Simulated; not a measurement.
# B4AsRu: what a guessed cell relaxes into, part 3 of 3

Where does this trial cell of B4AsRu go when cell and atoms are let free?

DFT PBE, scalar-relativistic, plane waves, PAW. Earlier steps stand in the parts before.

**6. Relaxation on the finer mesh**

The end of the coarse run is made exact in the group found at a tolerance of 0.06 Å and reduced to its primitive cell.

The input, input.yaml:

```yaml
crystal:
  lattice:
    - [0.0, 3.0478256839, 3.0478256839]
    - [3.0478256839, 0.0, 3.0478256839]
    - [3.0478256839, 3.0478256839, 0.0]
  atoms:
    - { symbol: B, position: [0.3588117352, 0.3588117352, 0.3588117352] }
    - { symbol: B, position: [0.9235647945, 0.3588117352, 0.3588117352] }
    - { symbol: B, position: [0.3588117352, 0.3588117352, 0.9235647945] }
    - { symbol: B, position: [0.3588117352, 0.9235647945, 0.3588117352] }
    - { symbol: As, position: [0.0, 0.0, 0.0] }
    - { symbol: Ru, position: [0.75, 0.75, 0.75] }
basis:
  ecutwfc: 420
kpoints:
  mp_grid: { grid: [10, 10, 10] }
hamiltonian:
  xc: pbe
scf:
  occupations: { method: gaussian, width: 0.1 }
output:
  forces: true
  stress: true
  eigenvalues: true
  write_density: true
  write_potential: true
  elf: true
  volumetric_format: npy
relax:
  adjacent_minimum: "off"
  f_tol: 0.01
  max_steps: 80
  cell: { stress_tol: 0.05 }
```

Command:

```sh
$ dft run input.yaml --threads 1 --pin off --max-ram 2048MiB --backend cpu --events-out ev --progress --plain --runs-dir out
```

The program printed:

```text
Warning: RAYON_NUM_THREADS=1 ignored (pool sized by the plan → 1); use --threads N
Engine: dft, aarch64-unknown-linux-gnu
Pseudopotentials: kind: paw
Pseudopotential: B, paw, valence charge 3, recommended cutoff 420 eV (normal), B.paw
Pseudopotential: As, paw, valence charge 15, recommended cutoff 420 eV (normal), As.paw
Pseudopotential: Ru, paw, valence charge 16, recommended cutoff 420 eV (normal), Ru.paw
Functional definition: PBE
  parameter kappa = 0.804
  parameter beta = 0.06672455060314922
  exchange = pbe_x(kappa = kappa, mu = beta*pi^2/3)
  correlation = pbe_c(beta = beta)
Crystal: 6 atoms, lattice volume = 56.624 Å³
Basis set: ecut = 420 eV, 1067 PW (Γ), exchange–correlation on 60×60×60 points (8 copies of the dense FFT grid, shifted against one another)
Bands: 28, of which v1, the nominal top of the filled ones, is band 22 counted from 1 (21 counted from 0)
Symmetry: 24 space group operations
Space group: F-43m (ITA 216), of the structure as read, at distance tolerance 3.8e-5 Å
k-points: 47 of 1000 (time reversal used)
Non-local potential: B, projectors of the file, l = 0: 2, l = 1: 2, l = 2: 1
Non-local potential: As, projectors of the file, l = 0: 2, l = 1: 2, l = 2: 3, l = 3: 1
Non-local potential: Ru, projectors of the file, l = 0: 3, l = 1: 2, l = 2: 2, l = 3: 1
PAW form: soft (Blöchl's): semilocal exchange-correlation on the pseudo side does not see the compensation charge
PAW one-centre angular grid: B, 110 points (default); XC on 64 Gauss nodes
PAW one-centre angular grid: As, 590 points (default); XC on 64 Gauss nodes
PAW one-centre angular grid: Ru, 590 points (default); XC on 64 Gauss nodes
Initial density: superposition of atomic densities (neutral atoms: chi_scale 0, normalization atom), corrected by the library's trained network
Initial wavefunctions: pseudopotential atomic-orbital guess
Functional: x = pbe(κ = 0.804, μ = 0.2195149727645171), c = pbe(β = 0.06672455060314922)
SCF iter   1: F=—  HF=-11351.601406 eV  |F-HF|=—  |Δ(HF+E_count)|=         —  Δρ=2.65e-2  dr2=7.34e-1  ethr=1.77e-3  ⟨swp⟩=5.2  Hψ=5168  notcnv=0
preconditioner: auto → Kerker (q_TF=auto, 2.606 Å⁻¹)  [metal: Δε(μ)=0.019 eV  Ē_g=8.534 eV  σ=0.100 eV  W_gap=0.11  n_scr=14 (ndim 8)  ℏωp=24.7 eV  f_vac=0.000  D(μ)=2.70/eV (n_scr^D=26)]
SCF iter   2: F=—  HF=-11351.534875 eV  |F-HF|=—  |Δ(HF+E_count)|=   6.65e-2  Δρ=1.19e-2  dr2=1.65e-1  ethr=1.71e-3  ⟨swp⟩=1.3  Hψ=1723  notcnv=0  defer=6
SCF iter   3: F=—  HF=-11351.512869 eV  |F-HF|=—  |Δ(HF+E_count)|=   2.20e-2  Δρ=1.89e-3  dr2=4.26e-3  ethr=3.84e-4  ⟨swp⟩=1.5  Hψ=1287  notcnv=0  defer=31
SCF iter   4: F=—  HF=-11351.511846 eV  |F-HF|=—  |Δ(HF+E_count)|=   1.02e-3  Δρ=3.50e-4  dr2=9.50e-5  ethr=9.90e-6  ⟨swp⟩=2.0  Hψ=2060  notcnv=0  defer=31
SCF iter   5: F=—  HF=-11351.511698 eV  |F-HF|=—  |Δ(HF+E_count)|=   1.48e-4  Δρ=2.22e-4  dr2=2.67e-5  ethr=2.21e-7  ⟨swp⟩=2.0  Hψ=2083  notcnv=0  defer=45
SCF iter   6: F=—  HF=-11351.511695 eV  |F-HF|=—  |Δ(HF+E_count)|=   3.29e-6  Δρ=4.13e-5  dr2=1.36e-6  ethr=6.21e-8  ⟨swp⟩=2.0  Hψ=1733  notcnv=0  defer=45
SCF iter   7: F=-11351.511694 eV  HF=-11351.511695 eV  |F-HF|=6.72e-8  |Δ(HF+E_count)|=   3.09e-7  Δρ=9.44e-6  dr2=8.62e-8  ethr=2.33e-10  ⟨swp⟩=11.9  Hψ=9526  notcnv=0
SCF 1 converged in 7 iterations: F = -11351.511694 eV  dr2 = 8.62e-8
relax step   1: F+E_penalty+E_count = -11351.51169450 eV  Δ(F+E_penalty+E_count) = +0.000e0 eV  max|allowed force component| = 1.769e-2 eV/Å  Δτ_max = 0.0000 Å  P = +0.210 GPa  Ω = 56.624 Å³  (7 SCF iters, dr2 threshold 1.00e-7 eV, accepted)
Crystal: 6 atoms, lattice volume = 56.728 Å³
Initial density: handed on by an earlier stage of this run
Initial wavefunctions: those handed on with the density
iter 1 solved again at ethr=3.20e-7 eV; its pass at ethr=3.10e-3 eV (dr2=1.38e-4 eV) is discarded
SCF iter   1: F=—  HF=-11351.511749 eV  |F-HF|=—  |Δ(HF+E_count)|=         —  Δρ=3.50e-4  dr2=1.33e-4  ethr=3.20e-7  ⟨swp⟩=2.0  Hψ=5404  notcnv=0
preconditioner: auto → Kerker (q_TF=auto, 2.605 Å⁻¹)  [metal: Δε(μ)=0.029 eV  Ē_g=8.495 eV  σ=0.100 eV  W_gap=0.16  n_scr=14 (ndim 8)  ℏωp=24.7 eV  f_vac=0.000  D(μ)=2.42/eV (n_scr^D=14)]
SCF iter   2: F=—  HF=-11351.511738 eV  |F-HF|=—  |Δ(HF+E_count)|=   1.04e-5  Δρ=1.63e-4  dr2=3.07e-5  ethr=3.09e-7  ⟨swp⟩=1.0  Hψ=1316  notcnv=0
SCF iter   3: F=—  HF=-11351.511734 eV  |F-HF|=—  |Δ(HF+E_count)|=   4.11e-6  Δρ=2.40e-5  dr2=4.34e-7  ethr=7.14e-8  ⟨swp⟩=1.0  Hψ=1318  notcnv=0
iter 4 did not close the SCF: its close was put off for the readings that it lacked (scf_convergence_deferred on its scf_iter line)
SCF iter   4: F=-11351.511734 eV  HF=-11351.511734 eV  |F-HF|=8.90e-8  |Δ(HF+E_count)|=   1.30e-7  Δρ=8.46e-6  dr2=6.58e-8  ethr=1.01e-9  ⟨swp⟩=2.3  Hψ=2191  notcnv=0
iter 5 did not close the SCF: its close was put off for the readings that it lacked (scf_convergence_deferred on its scf_iter line)
SCF iter   5: F=-11351.511734 eV  HF=-11351.511734 eV  |F-HF|=1.93e-9  |Δ(HF+E_count)|=   3.45e-8  Δρ=3.42e-6  dr2=5.48e-9  ethr=1.53e-10  ⟨swp⟩=2.0  Hψ=2128  notcnv=0
SCF iter   6: F=-11351.511734 eV  HF=-11351.511734 eV  |F-HF|=4.15e-10  |Δ(HF+E_count)|=  1.64e-10  Δρ=6.42e-7  dr2=2.23e-10  ethr=1.27e-11  ⟨swp⟩=4.3  Hψ=6739  notcnv=0
SCF 2 converged in 6 iterations: F = -11351.511734 eV  dr2 = 2.23e-10
relax step   2: F+E_penalty+E_count = -11351.51173399 eV  Δ(F+E_penalty+E_count) = -3.950e-5 eV  max|allowed force component| = 1.627e-2 eV/Å  Δτ_max = 0.0011 Å  P = -0.113 GPa  Ω = 56.728 Å³  energy of the carried Pulay correction = -1.172e-4 eV  (6 SCF iters, dr2 threshold 1.10e-7 eV, accepted)
Crystal: 6 atoms, lattice volume = 56.741 Å³
iter 1 solved again at ethr=6.28e-7 eV; its pass at ethr=3.10e-3 eV (dr2=2.70e-4 eV) is discarded
SCF iter   1: F=—  HF=-11351.511935 eV  |F-HF|=—  |Δ(HF+E_count)|=         —  Δρ=4.70e-4  dr2=2.76e-4  ethr=6.28e-7  ⟨swp⟩=1.0  Hψ=5280  notcnv=0
preconditioner: auto → Kerker (q_TF=auto, 2.605 Å⁻¹)  [metal: Δε(μ)=0.016 eV  Ē_g=8.496 eV  σ=0.100 eV  W_gap=0.09  n_scr=14 (ndim 8)  ℏωp=24.6 eV  f_vac=0.000  D(μ)=2.43/eV (n_scr^D=14)]
SCF iter   2: F=—  HF=-11351.511887 eV  |F-HF|=—  |Δ(HF+E_count)|=   4.77e-5  Δρ=2.84e-4  dr2=1.06e-4  ethr=6.28e-7  ⟨swp⟩=1.0  Hψ=1316  notcnv=0
SCF iter   3: F=—  HF=-11351.511855 eV  |F-HF|=—  |Δ(HF+E_count)|=   3.17e-5  Δρ=3.05e-5  dr2=4.82e-7  ethr=2.47e-7  ⟨swp⟩=2.0  Hψ=1832  notcnv=0
SCF iter   4: F=—  HF=-11351.511859 eV  |F-HF|=—  |Δ(HF+E_count)|=   3.48e-6  Δρ=1.14e-5  dr2=5.80e-8  ethr=1.12e-9  ⟨swp⟩=2.0  Hψ=2099  notcnv=0
iter 5 did not close the SCF: its close was put off for the readings that it lacked (scf_convergence_deferred on its scf_iter line)
SCF iter   5: F=-11351.511859 eV  HF=-11351.511859 eV  |F-HF|=2.21e-9  |Δ(HF+E_count)|=   3.51e-8  Δρ=3.42e-6  dr2=5.13e-9  ethr=1.35e-10  ⟨swp⟩=2.2  Hψ=2100  notcnv=0
SCF iter   6: F=-11351.511859 eV  HF=-11351.511859 eV  |F-HF|=8.37e-11  |Δ(HF+E_count)|=  7.28e-10  Δρ=6.24e-7  dr2=2.00e-10  ethr=1.19e-11  ⟨swp⟩=4.1  Hψ=6705  notcnv=0
SCF 3 converged in 6 iterations: F = -11351.511859 eV  dr2 = 2.00e-10
relax step   3: F+E_penalty+E_count = -11351.51185884 eV  Δ(F+E_penalty+E_count) = -1.249e-4 eV  max|allowed force component| = 3.672e-3 eV/Å  Δτ_max = 0.0021 Å  P = -0.042 GPa  Ω = 56.741 Å³  energy of the carried Pulay correction = -1.322e-4 eV  (6 SCF iters, dr2 threshold 3.18e-8 eV, accepted)
Initial wavefunctions: pseudopotential atomic-orbital guess (no wavefunctions were taken with the density)
iter 1 solved again at ethr=6.91e-8 eV; its pass at ethr=3.10e-3 eV (dr2=2.97e-5 eV) is discarded
SCF iter   1: F=—  HF=-11351.512040 eV  |F-HF|=—  |Δ(HF+E_count)|=         —  Δρ=7.03e-6  dr2=5.19e-9  ethr=6.91e-8  ⟨swp⟩=3.0  Hψ=8437  notcnv=0
eigensolver tolerance schedule: the retry pair's looser diagonalisation over-reported the residual by 5730.67 of it (diagonalisation noise at 0.15 of the residual, at the tolerance the schedule requests for it); recorded, not acted on — ethr = c·dr2/N_el stays at c = 1.0e-1
preconditioner: auto → Kerker (q_TF=auto, 2.605 Å⁻¹)  [metal: Δε(μ)=0.014 eV  Ē_g=8.495 eV  σ=0.100 eV  W_gap=0.08  n_scr=14 (ndim 8)  ℏωp=24.6 eV  f_vac=0.000  D(μ)=2.43/eV (n_scr^D=14)]
SCF iter   2: F=—  HF=-11351.512044 eV  |F-HF|=—  |Δ(HF+E_count)|=   3.51e-6  Δρ=3.85e-6  dr2=1.29e-9  ethr=1.21e-11  ⟨swp⟩=2.9  Hψ=2694  notcnv=0
SCF iter   3: F=—  HF=-11351.512044 eV  |F-HF|=—  |Δ(HF+E_count)|=   3.19e-9  Δρ=9.55e-7  dr2=9.39e-11  ethr=3.01e-12  ⟨swp⟩=2.0  Hψ=1819  notcnv=0
iter 4 did not close the SCF: its close was put off for the readings that it lacked (scf_convergence_deferred on its scf_iter line)
SCF iter   4: F=-11351.512044 eV  HF=-11351.512044 eV  |F-HF|=3.64e-12  |Δ(HF+E_count)|=  1.82e-10  Δρ=1.46e-7  dr2=8.07e-12  ethr=1.00e-12  ⟨swp⟩=2.0  Hψ=2049  notcnv=0
iter 5 did not close the SCF: its close was put off for the readings that it lacked (scf_convergence_deferred on its scf_iter line)
SCF iter   5: F=-11351.512044 eV  HF=-11351.512044 eV  |F-HF|=5.46e-12  |Δ(HF+E_count)|=  1.82e-12  Δρ=3.50e-8  dr2=6.79e-13  ethr=1.00e-12  ⟨swp⟩=1.0  Hψ=1316  notcnv=0
iter 6 did not close the SCF: its close was put off for the readings that it lacked (scf_convergence_deferred on its scf_iter line)
SCF iter   6: F=-11351.512044 eV  HF=-11351.512044 eV  |F-HF|=3.64e-12  |Δ(HF+E_count)|=  1.82e-12  Δρ=7.13e-9  dr2=3.92e-14  ethr=1.00e-12  ⟨swp⟩=1.0  Hψ=1316  notcnv=0
iter 7 did not close the SCF: its close was put off for the readings that it lacked (scf_convergence_deferred on its scf_iter line)
SCF iter   7: F=-11351.512044 eV  HF=-11351.512044 eV  |F-HF|=0.00e0  |Δ(HF+E_count)|=  1.82e-12  Δρ=9.81e-10  dr2=4.69e-16  ethr=1.00e-12  ⟨swp⟩=1.0  Hψ=1316  notcnv=0
SCF iter   8: F=-11351.512044 eV  HF=-11351.512044 eV  |F-HF|=0.00e0  |Δ(HF+E_count)|=  1.82e-12  Δρ=2.23e-10  dr2=2.94e-17  ethr=1.00e-12  ⟨swp⟩=2.0  Hψ=3515  notcnv=0
SCF 4 converged in 8 iterations: F = -11351.512044 eV  dr2 = 2.94e-17
relax step   4: F+E_penalty+E_count = -11351.51204368 eV  Δ(F+E_penalty+E_count) = -1.848e-4 eV  max|allowed force component| = 3.721e-3 eV/Å  Δτ_max = 0.0000 Å  P = -0.039 GPa  Ω = 56.741 Å³  stress off target by 3.95e-2 GPa  SCF on the basis re-selected at this cell (its energy is not comparable with the rows above)  (8 SCF iters)
basis re-selected at this cell: Δ(F+E_penalty+E_count) = -1.848e-4 eV, ΔP = +0.002 GPa vs the last step (what re-selecting the basis moved, of the pressure what is left beyond the Pulay correction that the steps carried, after the strain that the cell walked since its last selection, with what the two solves' SCF thresholds leave and, on support functions, any second-order correction that the steps lacked; it is no measure of the basis error at this ecutwfc). This SCF's stress stands 3.95e-2 GPa from its target on what of the cell is left free (relax.cell.stress_tol is 5.00e-2 GPa) and its largest allowed force component is 3.72e-3 eV/Å (relax.f_tol is 1.00e-2 eV/Å): within both
SCF converged after 8 iterations
Free energy (F): -11351.512044 eV
Harris-Foulkes:  -11351.512044 eV  (|F-HF|=0.00e0)
Internal energy: -11351.499886 eV  (E = F + TS)
E sigma→0 (E₀):  -11351.505965 eV
Entropy (-TS):   -0.012158 eV (-2.026 meV/atom)
Fermi energy:    16.050931 eV
--- Per-component energies (eV) ---
  E_band       = -232.697302
  E_kinetic    = 802.864645
  E_local      = -3350.014760  (includes V_loc(G=0)·N_el)
  E_nonlocal   = -278.194104
  E_hartree    = 1530.346166
  E_xc         = -397.323369
  E_vxc        = -469.923891  (∫ρ·V_xc dr)
  E_paw        = -5608.798178  (= ΣΔE_a)
  E_vpaw       = 1.878639  (= ΣTr[D̂ρ^β])
  E_aug_tail   = -0.000164  (compensation charges beyond the density's cutoff)
  E_ewald      = -4050.380122
  E_smearing   = -0.012158  (= −TS)
  E_closure    = 0.000000  (closes the sum)
  Σ components = -11351.512044   (vs F -11351.512044, Δ=0.00e0)
--- Forces (eV/Å), atoms counted from 1 ---
  atom   1  B     -0.00372141    -0.00372141    -0.00372141
  atom   2  B     -0.00372141     0.00372141     0.00372141
  atom   3  B      0.00372141     0.00372141    -0.00372141
  atom   4  B      0.00372141    -0.00372141     0.00372141
  atom   5  As    -0.00000000     0.00000000    -0.00000000
  atom   6  Ru    -0.00000000    -0.00000000    -0.00000000
  max |Σ_I F_I| component: 1.09e-15 eV/Å
--- Stress (GPa, compression-positive) ---
       -0.039471       0.000000       0.000000
        0.000000      -0.039471      -0.000000
        0.000000      -0.000000      -0.039471
  P = ⅓ Tr σ = -0.0395 GPa (-0.395 kbar)
--- Band table (eV; the first three rows and the last of 47) ---
  k-point 0: bands = ["-57.0870", "-27.1347", "-27.1347", "-27.1347", "-20.6673", "-20.6673", "-20.6673", "-20.6671", "-20.6671", "-0.5389", "7.3972", "8.7134", "8.7134", "8.7134", "9.8906", "10.9312", "10.9312", "11.2943", "11.2943", "11.2943", "17.2207", "17.2207", "17.2207", "17.4537", "17.4537", "17.4537", "18.6177", "18.6177"]
  k-point 1: bands = ["-57.0870", "-27.1353", "-27.1348", "-27.1348", "-20.6675", "-20.6674", "-20.6674", "-20.6669", "-20.6669", "-0.4397", "6.8613", "8.4023", "8.6458", "8.6458", "10.2725", "10.6980", "10.6980", "11.7554", "11.7554", "11.9845", "16.2435", "16.6000", "16.6000", "17.6721", "17.6721", "18.2547", "19.0536", "19.0536"]
  k-point 2: bands = ["-57.0870", "-27.1369", "-27.1350", "-27.1350", "-20.6680", "-20.6675", "-20.6675", "-20.6668", "-20.6668", "-0.1487", "5.7602", "7.9826", "8.4599", "8.4599", "10.6472", "10.6472", "11.0359", "12.4099", "12.4099", "13.1098", "15.6461", "15.8514", "15.8514", "17.7308", "17.7308", "18.6966", "19.8746", "19.8746"]
  k-point 46: bands = ["-57.0867", "-27.1396", "-27.1383", "-27.1370", "-20.6693", "-20.6684", "-20.6681", "-20.6666", "-20.6664", "2.3985", "2.4516", "5.9626", "6.5200", "9.6453", "10.9871", "11.6312", "11.8706", "12.8820", "13.1404", "14.9270", "15.2157", "16.5480", "17.1301", "18.3427", "18.4622", "19.2121", "20.5985", "20.7805"]
--- Relaxed structure (3 steps of the walk, 3 accepted, 1 SCFs on fresh bases) ---
  F+E_penalty+E_count = -11351.51204368 eV   max|allowed force component| = 3.721e-3 eV/Å   (the final SCF, on the basis selected at the relaxed cell)
  cell:  # Å, volume = 56.7410 Å³
    - [-6.369215041119491e-35, 3.049923335939009, 3.049923335939009]
    - [3.049923335939009, -2.6750703172701853e-34, 3.049923335939009]
    - [3.049923335939009, 3.049923335939009, -1.2228892878949416e-33]
  atoms:
    - { symbol: B, position: [0.3585109340979017, 0.3585109340979017, 0.3585109340979017] }
    - { symbol: B, position: [0.9244671977062947, 0.3585109340979017, 0.3585109340979017] }
    - { symbol: B, position: [0.3585109340979017, 0.3585109340979017, 0.9244671977062947] }
    - { symbol: B, position: [0.3585109340979017, 0.9244671977062947, 0.3585109340979017] }
    - { symbol: As, position: [2.075090347537523e-20, 1.4822074834174432e-20, -2.9644110894264627e-21] }
    - { symbol: Ru, position: [0.75, 0.75, 0.75] }
```

It took 57 s on 1 thread of Arm Neoverse N1, shared host; peak memory 0.4 GiB.

Step by step:

```
step  energy from step 1 (eV/cell)  largest force component (eV/Å)  pressure (GPa)  volume (Å³)
   1                        0.0000                          0.0177            0.21        56.62
   2                        0.0000                          0.0163           -0.11        56.73
   3                       -0.0002                          0.0037           -0.04        56.74
   4                       -0.0003                          0.0037           -0.04        56.74
```

Step 1 is the start. Step 4 repeats the geometry before it on a plane-wave basis chosen anew for that cell, so its energy need not be comparable with the rows above.

Lengths and angles in the start's conventional setting:

|  | before | after | change |
| --- | --- | --- | --- |
| a (Å) | 6.096 | 6.100 | +0.1 % |
| b (Å) | 6.096 | 6.100 | +0.1 % |
| c (Å) | 6.096 | 6.100 | +0.1 % |
| volume (Å³/atom) | 9.44 | 9.46 | +0.2 % |
| shortest distance (Å) | 1.876 | 1.872 | -0.2 % |
| space group (0.01 Å) | F-43m | F-43m | same |

The run keeps the 24 symmetry operations of the start, so it could not have lowered the symmetry.

The maps below are laid out on this run's own conventional cell (a, b, c = 6.100, 6.100, 6.100 Å).

Density in a lattice plane of the grid's cell (edges 6.10 and 6.10 Å, at 0.141 of the third edge), which holds B.

Ten even steps from ' ' (0.25 e/Å³) to '@' (3.75 e/Å³):
```
..                                              
              ..                                
            ....                ..::::::..      
            ......  ..          ::++##++::      
        ..........            ..==##@@##==..    
    ..  ......                  ::++##++::      
          ....                  ..::::::..      
          ..                                    
                        ..                      
                      ......                    
                        ..                      
                                      ..        
        ..::::::..                  ....        
        ::++##++::                  ......  ..  
      ..==##@@##==..            ..........      
        ::++##++::          ..  ......          
        ..::::::..                ....          
                                  ..            
..                                              
....                                          ..
```
Columns run along the first of these edges and rows up along the second, over one cell in 24 and 20 even steps from the bottom left corner. Atoms in the plane (fractional): B at (0.36, 0.86), B at (0.86, 0.36), B at (0.14, 0.64), B at (0.64, 0.14).

ELF in the same plane.

Ten even steps from '0' (0.00) to '9' (0.71):
```
765445787678655554334567
654446851148854333333466
444457830027863234544344
456678973258853357775333
578889998887532367876323
885237987665433357775335
872003875444444334543236
884115864445666433333345
687678754456776543345555
567887544567776544578876
655554334567765445787678
854333333466654446851148
863234544344444457830027
853357775333456678973258
532367876323578889998887
433357775335885237987665
444334543236872003875444
666433333345884115864445
776543345555687678754456
776544578876567887544567
```
Columns run along the first of these edges and rows up along the second, over one cell in 24 and 20 even steps from the bottom left corner. Atoms in the plane (fractional): B at (0.36, 0.86), B at (0.86, 0.36), B at (0.14, 0.64), B at (0.64, 0.14).

Both are smooth fields of the valence electrons: close to the nuclei they are not physical.

Maxima of ELF outside the ion cores: 0.75 on the B–B line, 1.0 Å from B; 0.64 in the shell around As, 0.8 Å from As.

**7. Results**

What follows sums up all 3 parts. Changes of volume or cell count from the first structure of part 1.

| quantity | value |
| --- | --- |
| symmetry at the end (tolerance 0.05 Å) | space group F-43m (No. 216) |
| conventional cell | a = 6.100 Å, b = 6.100 Å, c = 6.100 Å, α = 90.00°, β = 90.00°, γ = 90.00° |
| volume | 9.46 Å³/atom |
| energy over the elements | +1.16 eV/atom |
| gap on the mesh | none (metal) |

**Reading.** The space group F-43m (No. 216) is kept, and the volume per atom shrinks by 17.3 % from the first guess. The formation energy is positive, so the separate elements lie lower. No finished test with a distortion of lower symmetry is shown, so the end may be a saddle point. Other magnetic orders were not searched.
